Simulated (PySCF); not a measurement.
# CsN (triplet) at other levels of theory

What do other methods print for CsN (triplet)?

Computed with PySCF 2.14.0. Level: each script names its method and basis.

11 further runs of the same task are left out: 2 for a known fault of the program, 9 that didn't finish.

### 1 Where the work starts

CsN (triplet): 2 atoms, charge 0, spin multiplicity 3.

Bond lengths: Cs1–N2 2.860 Å.

### 2 Base script

input.py

```python
from pyscf import gto, scf, mp

mol = gto.M(
    atom='Cs 0 0 0; N 0 0 2.86',
    basis='def2-svpd',
    ecp={'Cs': 'def2-svpd'},
    charge=0,
    spin=2,
    symmetry=True,
    verbose=4,
)
mf = scf.UHF(mol)
mf.kernel()
mp.MP2(mf).kernel()
mf.dip_moment()
print('orbital energies (hartree):', [e[max(0, n-3):n+3].round(4) for e, n in zip(mf.mo_energy, mol.nelec)])
```

Launch:

```sh
$ OMP_NUM_THREADS=1 python input.py
```

Output:

```text
[lines on the frontier levels of each cycle are left out]
PySCF version 2.14.0

[INPUT] verbose = 4
[INPUT] num. atoms = 2
[INPUT] num. electrons = 16
[INPUT] charge = 0
[INPUT] spin (= nelec alpha-beta = 2S) = 2
[INPUT] symmetry True subgroup None
[INPUT] Mole.unit = angstrom
[INPUT] Symbol           X                Y                Z      unit          X                Y                Z       unit  Magmom
[INPUT]  1 Cs     0.000000000000   0.000000000000   0.000000000000 AA    0.000000000000   0.000000000000   0.000000000000 Bohr   0.0
[INPUT]  2 N      0.000000000000   0.000000000000   2.860000000000 AA    0.000000000000   0.000000000000   5.404616716256 Bohr   0.0

nuclear repulsion = 11.656700799986
point group symmetry = Coov
symmetry origin: [0.         0.         0.61019866]
symmetry axis x: [1. 0. 0.]
symmetry axis y: [0. 1. 0.]
symmetry axis z: [0. 0. 1.]
num. orbitals of irrep A1 = 19
num. orbitals of irrep E1x = 10
num. orbitals of irrep E1y = 10
num. orbitals of irrep E2x = 4
num. orbitals of irrep E2y = 4
number of shells = 19
number of NR pGTOs = 68
number of NR cGTOs = 47
basis = def2-svpd
ecp = {'Cs': 'def2-svpd'}

******** <class 'pyscf.scf.uhf_symm.SymAdaptedUHF'> ********
method = SymAdaptedUHF
initial guess = minao
damping factor = 0
level_shift factor = 0
DIIS = <class 'pyscf.scf.diis.CDIIS'>
diis_start_cycle = 1
diis_space = 8
diis_damp = 0
SCF conv_tol = 1e-09
SCF conv_tol_grad = None
SCF max_cycles = 50
direct_scf = True
direct_scf_tol = 1e-13
number electrons alpha = 9  beta = 7
Freeze 0 electrons in irreps []
    16 free electrons in irreps A1 E1x E1y E2x E2y
Set gradient conv threshold to 3.16228e-05
init E= -70.2356398518665

cycle= 1 E= -74.1344974698008  delta_E= -3.9  |g|= 0.246  |ddm|= 1.58
cycle= 2 E= -74.1577900170627  delta_E= -0.0233  |g|= 0.0445  |ddm|= 0.396
cycle= 3 E= -74.1599446050375  delta_E= -0.00215  |g|= 0.0218  |ddm|= 0.0931
cycle= 4 E= -74.16062842957  delta_E= -0.000684  |g|= 0.0131  |ddm|= 0.0752
cycle= 5 E= -74.1610533334149  delta_E= -0.000425  |g|= 0.0072  |ddm|= 0.0724
cycle= 6 E= -74.1612999554961  delta_E= -0.000247  |g|= 0.00366  |ddm|= 0.0907
cycle= 7 E= -74.1613998495162  delta_E= -9.99e-05  |g|= 0.00189  |ddm|= 0.0671
cycle= 8 E= -74.1614537610592  delta_E= -5.39e-05  |g|= 0.000919  |ddm|= 0.0636
cycle= 9 E= -74.1614693501998  delta_E= -1.56e-05  |g|= 0.000474  |ddm|= 0.0326
cycle= 10 E= -74.1614740414763  delta_E= -4.69e-06  |g|= 0.000169  |ddm|= 0.0235
cycle= 11 E= -74.1614742500211  delta_E= -2.09e-07  |g|= 2.86e-05  |ddm|= 0.00681
cycle= 12 E= -74.1614742516241  delta_E= -1.6e-09  |g|= 1.75e-05  |ddm|= 0.000195
cycle= 13 E= -74.1614742551114  delta_E= -3.49e-09  |g|= 5.93e-06  |ddm|= 0.000607
cycle= 14 E= -74.1614742555605  delta_E= -4.49e-10  |g|= 1.56e-06  |ddm|= 0.000257
Extra cycle  E= -74.1614742555668  delta_E= -6.31e-12  |g|= 1.01e-06  |ddm|= 7.2e-06
converged SCF energy = -74.1614742555668  <S^2> = 2.067518  2S+1 = 3.0446793

******** <class 'pyscf.mp.ump2.UMP2'> ********
nocc = (np.int64(9), np.int64(7)), nmo = (47, 47)
E(UMP2) = -74.3163941126857  E_corr = -0.154919857118877
E(SCS-UMP2) = -74.3114205837468  E_corr = -0.149946328179921
E_corr(same-spin) = -0.0414894234954597
E_corr(oppo-spin) = -0.113430433623417
Dipole moment(X, Y, Z, Debye):  0.00000,  0.00000, -9.78518
orbital energies (hartree): [array([-0.3519, -0.3519, -0.2843, -0.0042,  0.0063,  0.0063]), array([-0.6661, -0.5836, -0.1625, -0.0046,  0.0062,  0.0062])]
```

Run time: 1 s. Hardware: 1 thread of Arm Neoverse V2, shared host; peak memory 0.12 GiB.

In short: E(SCF) = -74.161474 Eh, 14 cycles, E(MP2) − E(SCF) = -0.15492 Eh, ⟨S²⟩ = 2.068, μ = 9.79 D (of the SCF density).

The bond length is a typed value, not an optimised one. The triplet is typed in the script; nothing here shows that it is the ground state.

### 3 O3lyp (UKS)

Run 1 changes functional: none (Hartree–Fock) → o3lyp; SCF type: UHF → UKS; step after the SCF: mp2 → analyze.

Edit input.py of step 2 so:

```diff
@@ -1,2 +1,2 @@
-from pyscf import gto, scf, mp
+from pyscf import gto, dft
 
@@ -11,5 +11,5 @@
 )
-mf = scf.UHF(mol)
+mf = dft.UKS(mol, xc='o3lyp')
 mf.kernel()
-mp.MP2(mf).kernel()
+mf.mulliken_pop()
 mf.dip_moment()
```

Launch:

```sh
$ OMP_NUM_THREADS=1 python input.py
```

Output:

```text
[lines on the frontier levels of each cycle are left out]
[... 30 set-up lines left out, the same as in an earlier log ...]
******** <class 'pyscf.dft.uks_symm.SymAdaptedUKS'> ********
method = SymAdaptedUKS
[... 13 set-up lines left out, the same as in an earlier log ...]
XC library pyscf.dft.libxc version 7.0.0
    S. Lehtola, C. Steigemann, M. J.T. Oliveira, and M. A.L. Marques.,  SoftwareX 7, 1–5 (2018)
XC functionals = o3lyp
    W.-M. Hoe, A. J. Cohen, and N. C. Handy.,  Chem. Phys. Lett. 341, 319–328 (2001)
    A. J. Cohen and N. C. Handy.,  Mol. Phys. 99, 607 (2001)
radial grids:
    Treutler-Ahlrichs [JCP 102, 346 (1995); DOI:10.1063/1.469408] (M4) radial grids
[... 1 set-up line left out, the same as in an earlier log ...]
becke partition: Becke, JCP 88, 2547 (1988); DOI:10.1063/1.454033
pruning grids: <function nwchem_prune>
grids dens level: 3
symmetrized grids: True
atomic radii adjust function: <function treutler_atomic_radii_adjust>
small_rho_cutoff = 0
[... 3 set-up lines left out, the same as in an earlier log ...]
tot grids = 37616
init E= -71.2606535430414

cycle= 1 E= -74.6631601699604  delta_E= -3.4  |g|= 0.232  |ddm|= 1.58
cycle= 2 E= -73.6164168226494  delta_E= 1.05  |g|= 0.897  |ddm|= 2.14
cycle= 3 E= -74.708202475499  delta_E= -1.09  |g|= 0.115  |ddm|= 1.98
cycle= 4 E= -74.7205154535836  delta_E= -0.0123  |g|= 0.0641  |ddm|= 0.627
cycle= 5 E= -74.7193357010909  delta_E= 0.00118  |g|= 0.071  |ddm|= 0.174
cycle= 6 E= -74.7203737545894  delta_E= -0.00104  |g|= 0.0627  |ddm|= 0.0251
cycle= 7 E= -74.7239355277156  delta_E= -0.00356  |g|= 0.00707  |ddm|= 0.19
cycle= 8 E= -74.7239539746721  delta_E= -1.84e-05  |g|= 0.00501  |ddm|= 0.0203
cycle= 9 E= -74.7239760883864  delta_E= -2.21e-05  |g|= 0.00104  |ddm|= 0.0114
cycle= 10 E= -74.7239770416213  delta_E= -9.53e-07  |g|= 2.33e-05  |ddm|= 0.00284
cycle= 11 E= -74.7239770423589  delta_E= -7.38e-10  |g|= 9.96e-06  |ddm|= 0.000145
Extra cycle  E= -74.7239770414113  delta_E= 9.48e-10  |g|= 3.41e-05  |ddm|= 0.000117
converged SCF energy = -74.7239770414113  <S^2> = 2.1963748  2S+1 = 3.1281782
 ** Mulliken pop       alpha | beta **
pop of  0 Cs 5s       -0.16405 | -0.17041
pop of  0 Cs 6s        0.82451 | 0.84436
pop of  0 Cs 7s        0.34256 | 0.33708
pop of  0 Cs 8s        0.04519 | 0.36422
pop of  0 Cs 9s       -0.01043 | -0.05355
pop of  0 Cs 5px       0.90295 | 0.90312
pop of  0 Cs 5py       0.90295 | 0.90312
pop of  0 Cs 5pz       0.91167 | 0.90215
pop of  0 Cs 6px       0.09748 | 0.09563
pop of  0 Cs 6py       0.09748 | 0.09563
pop of  0 Cs 6pz       0.09184 | 0.09149
pop of  0 Cs 7px       0.00804 | 0.00084
pop of  0 Cs 7py       0.00804 | 0.00084
pop of  0 Cs 7pz       0.00567 | 0.04241
pop of  0 Cs 8px      -0.00036 | -0.00003
pop of  0 Cs 8py      -0.00036 | -0.00003
pop of  0 Cs 8pz       0.00005 | 0.00057
pop of  0 Cs 5dxy      0.00000 | 0.00000
pop of  0 Cs 5dyz      0.01041 | 0.00019
pop of  0 Cs 5dz^2     0.04582 | 0.05704
pop of  0 Cs 5dxz      0.01041 | 0.00019
pop of  0 Cs 5dx2-y2    0.00000 | 0.00000
pop of  0 Cs 6dxy      0.00000 | 0.00000
pop of  0 Cs 6dyz      0.02227 | -0.00000
pop of  0 Cs 6dz^2     0.00073 | 0.00065
pop of  0 Cs 6dxz      0.02227 | -0.00000
pop of  0 Cs 6dx2-y2    0.00000 | 0.00000
pop of  1 N 1s        0.99476 | 0.99494
pop of  1 N 2s        0.60869 | 0.54594
pop of  1 N 3s        0.36074 | 0.37127
pop of  1 N 4s        0.03326 | 0.07433
pop of  1 N 2px       0.56146 | 0.00004
pop of  1 N 2py       0.56146 | 0.00004
pop of  1 N 2pz       0.53895 | 0.31989
pop of  1 N 3px       0.39718 | 0.00012
pop of  1 N 3py       0.39718 | 0.00012
pop of  1 N 3pz       0.36927 | 0.27699
pop of  1 N 3dxy      0.00000 | 0.00000
pop of  1 N 3dyz      0.00006 | 0.00000
pop of  1 N 3dz^2     0.00025 | 0.00018
pop of  1 N 3dxz      0.00006 | 0.00000
pop of  1 N 3dx2-y2    0.00000 | 0.00000
pop of  1 N 4dxy      0.00000 | 0.00000
pop of  1 N 4dyz      0.00052 | 0.00009
pop of  1 N 4dz^2     0.00051 | 0.00046
pop of  1 N 4dxz      0.00052 | 0.00009
pop of  1 N 4dx2-y2    0.00000 | 0.00000
In total             9.00000 | 7.00000
 ** Mulliken atomic charges   ( Nelec_alpha | Nelec_beta ) **
charge of  0Cs =      0.40939  (     4.17512      4.41549 )
charge of  1N =     -0.40939  (     4.82488      2.58451 )
Dipole moment(X, Y, Z, Debye):  0.00000,  0.00000, -5.74600
orbital energies (hartree): [array([-0.2011, -0.2011, -0.1658, -0.0648, -0.0218, -0.0218]), array([-0.5177, -0.4599, -0.0869, -0.0491, -0.0307, -0.0307])]
```

It took 3 s on 1 thread of Arm Neoverse V2, shared host; peak memory 0.19 GiB.

Outcome: E(SCF) = -74.723977 Eh, 11 cycles, ⟨S²⟩ = 2.196, μ = 5.75 D.

### 4 Pw91 (UKS)

Run 2 changes functional: none (Hartree–Fock) → pw91; SCF type: UHF → UKS; step after the SCF: mp2 → analyze.

Edit input.py of step 2 so:

```diff
@@ -1,2 +1,2 @@
-from pyscf import gto, scf, mp
+from pyscf import gto, dft
 
@@ -11,5 +11,5 @@
 )
-mf = scf.UHF(mol)
+mf = dft.UKS(mol, xc='pw91')
 mf.kernel()
-mp.MP2(mf).kernel()
+mf.mulliken_pop()
 mf.dip_moment()
```

Launch:

```sh
$ OMP_NUM_THREADS=1 python input.py
```

Output:

```text
[lines on the frontier levels of each cycle are left out]
[... 47 set-up lines left out, the same as in an earlier log ...]
XC functionals = pw91
    J. P. Perdew. In P. Ziesche and H. Eschrig, editors, Proceedings of the 75. WE-Heraeus-Seminar and 21st Annual International Symposium on Electronic Structure of Solids, 11. Berlin, 1991. Akademie Verlag.
    J. P. Perdew, J. A. Chevary, S. H. Vosko, K. A. Jackson, M. R. Pederson, D. J. Singh, and C. Fiolhais.,  Phys. Rev. B 46, 6671 (1992)
    J. P. Perdew, J. A. Chevary, S. H. Vosko, K. A. Jackson, M. R. Pederson, D. J. Singh, and C. Fiolhais.,  Phys. Rev. B 48, 4978 (1993)
    J. P. Perdew. In P. Ziesche and H. Eschrig, editors, Proceedings of the 75. WE-Heraeus-Seminar and 21st Annual International Symposium on Electronic Structure of Solids, 11. Berlin, 1991. Akademie Verlag.
    J. P. Perdew, J. A. Chevary, S. H. Vosko, K. A. Jackson, M. R. Pederson, D. J. Singh, and C. Fiolhais.,  Phys. Rev. B 46, 6671 (1992)
    J. P. Perdew, J. A. Chevary, S. H. Vosko, K. A. Jackson, M. R. Pederson, D. J. Singh, and C. Fiolhais.,  Phys. Rev. B 48, 4978 (1993)
[... 13 set-up lines left out, the same as in an earlier log ...]
init E= -71.3166886245493

cycle= 1 E= -74.6557175091433  delta_E= -3.34  |g|= 0.239  |ddm|= 1.59
cycle= 2 E= -73.381249584992  delta_E= 1.27  |g|= 1.02  |ddm|= 2.31
cycle= 3 E= -74.7061943567744  delta_E= -1.32  |g|= 0.109  |ddm|=  2.1
cycle= 4 E= -74.6926605953336  delta_E= 0.0135  |g|= 0.175  |ddm|= 0.901
cycle= 5 E= -74.7120031330648  delta_E= -0.0193  |g|= 0.0887  |ddm|= 0.268
cycle= 6 E= -74.7192235276575  delta_E= -0.00722  |g|= 0.00542  |ddm|= 0.283
cycle= 7 E= -74.7192583940541  delta_E= -3.49e-05  |g|= 0.00178  |ddm|= 0.0244
cycle= 8 E= -74.7192606937723  delta_E= -2.3e-06  |g|= 0.0014  |ddm|= 0.0119
cycle= 9 E= -74.7192625891481  delta_E= -1.9e-06  |g|= 0.000127  |ddm|= 0.00448
cycle= 10 E= -74.7192626045406  delta_E= -1.54e-08  |g|= 2.24e-05  |ddm|= 0.000547
cycle= 11 E= -74.7192626051278  delta_E= -5.87e-10  |g|= 4.2e-06  |ddm|= 0.0001
Extra cycle  E= -74.719262604407  delta_E= 7.21e-10  |g|= 2.81e-05  |ddm|= 0.000103
converged SCF energy = -74.719262604407  <S^2> = 2.1359285  2S+1 = 3.0892902
 ** Mulliken pop       alpha | beta **
pop of  0 Cs 5s       -0.16523 | -0.17048
pop of  0 Cs 6s        0.83156 | 0.84779
pop of  0 Cs 7s        0.33817 | 0.33474
pop of  0 Cs 8s        0.06759 | 0.32783
pop of  0 Cs 9s       -0.01661 | -0.05154
pop of  0 Cs 5px       0.89890 | 0.89673
pop of  0 Cs 5py       0.89890 | 0.89673
pop of  0 Cs 5pz       0.90493 | 0.89583
pop of  0 Cs 6px       0.10205 | 0.10205
pop of  0 Cs 6py       0.10205 | 0.10205
pop of  0 Cs 6pz       0.09937 | 0.09826
pop of  0 Cs 7px       0.00908 | 0.00071
pop of  0 Cs 7py       0.00908 | 0.00071
pop of  0 Cs 7pz       0.00652 | 0.04007
pop of  0 Cs 8px      -0.00041 | -0.00003
pop of  0 Cs 8py      -0.00041 | -0.00003
pop of  0 Cs 8pz       0.00009 | -0.00011
pop of  0 Cs 5dxy      0.00000 | 0.00000
pop of  0 Cs 5dyz      0.01352 | 0.00019
pop of  0 Cs 5dz^2     0.05528 | 0.06275
pop of  0 Cs 5dxz      0.01352 | 0.00019
pop of  0 Cs 5dx2-y2    0.00000 | 0.00000
pop of  0 Cs 6dxy      0.00000 | 0.00000
pop of  0 Cs 6dyz      0.02610 | -0.00000
pop of  0 Cs 6dz^2     0.00021 | -0.00030
pop of  0 Cs 6dxz      0.02610 | -0.00000
pop of  0 Cs 6dx2-y2    0.00000 | 0.00000
pop of  1 N 1s        0.99441 | 0.99450
pop of  1 N 2s        0.60209 | 0.55498
pop of  1 N 3s        0.35335 | 0.35781
pop of  1 N 4s        0.04796 | 0.08016
pop of  1 N 2px       0.55351 | 0.00005
pop of  1 N 2py       0.55351 | 0.00005
pop of  1 N 2pz       0.51863 | 0.35300
pop of  1 N 3px       0.39647 | 0.00015
pop of  1 N 3py       0.39647 | 0.00015
pop of  1 N 3pz       0.36039 | 0.27392
pop of  1 N 3dxy      0.00000 | 0.00000
pop of  1 N 3dyz      0.00006 | 0.00000
pop of  1 N 3dz^2     0.00030 | 0.00023
pop of  1 N 3dxz      0.00006 | 0.00000
pop of  1 N 3dx2-y2    0.00000 | 0.00000
pop of  1 N 4dxy      0.00000 | 0.00000
pop of  1 N 4dyz      0.00072 | 0.00014
pop of  1 N 4dz^2     0.00098 | 0.00057
pop of  1 N 4dxz      0.00072 | 0.00014
pop of  1 N 4dx2-y2    0.00000 | 0.00000
In total             9.00000 | 7.00000
 ** Mulliken atomic charges   ( Nelec_alpha | Nelec_beta ) **
charge of  0Cs =      0.39550  (     4.22036      4.38414 )
charge of  1N =     -0.39550  (     4.77964      2.61586 )
Dipole moment(X, Y, Z, Debye):  0.00000,  0.00000, -5.74419
orbital energies (hartree): [array([-0.1737, -0.1737, -0.1348, -0.0649, -0.0178, -0.0178]), array([-0.4946, -0.4343, -0.0861, -0.0594, -0.0543, -0.0543])]
```

Run time: 4.2 s. Hardware: 1 thread of Arm Neoverse V2, shared host.

This run: E(SCF) = -74.719263 Eh, 11 cycles, ⟨S²⟩ = 2.136, μ = 5.74 D.

(Continued in part 2 of 2.)
